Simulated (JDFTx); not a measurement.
RuRh, 2 atoms in the cell. The structure is hexagonal, space group P-6m2 (No. 187). The conventional cell has a = 2.709 Å, b = 2.709 Å, c = 4.298 Å, α = 90.00°, β = 90.00°, γ = 120.00°. Rh (site symmetry -6m2) has 6 Ru at 2.66 Å and 6 Rh at 2.71 Å as nearest neighbours. Around Ru (site symmetry -6m2) lie 6 Rh at 2.66 Å and 6 Ru at 2.71 Å. The cell comes from a database or a generator and needn't be the stable form of this composition.

| Quantity | Value |
| --- | --- |
| Program | JDFTx 1.7.0 (patched build) |
| Task | single point |
| Functional | PBEsol |
| Potentials or basis | PseudoDojo-SR-PBEsol-0.4.1-standard with smoothed tails |
| Cutoff | 1197 eV |
| Density cutoff | 9578 eV |
| k mesh | 11 × 11 × 6 |
| Occupations | fermi-dirac, width 0.05 eV |
| Spin | no spin polarisation |
| Local potential set to -Z/r beyond | 6 bohr |
| Density cutoff over wavefunction cutoff | 8 |
| Max SCF steps | 100 |
| SCF threshold on the energy | 1e-09 Ha |
| Solver of the electrons | scf |
| Further solve for the empty bands | yes |

Potentials or basis: PseudoDojo-SR-PBEsol-0.4.1-standard with smoothed tails.

Command:

```sh
$ jdftx -c 1 -i RuRh.in -o RuRh.out
```

Hardware: 1 thread of AMD EPYC 7R43 64-Core Processor (Zen 3), with other jobs on the host.

Q: How long does it take, and how much memory?

A: It took 100 s on 1 thread of AMD EPYC 7R43 64-Core Processor (Zen 3) (shared host), peak memory 0.19 GiB. Counts: scf iterations 12, bands 23, k points 64, plane waves 2570.
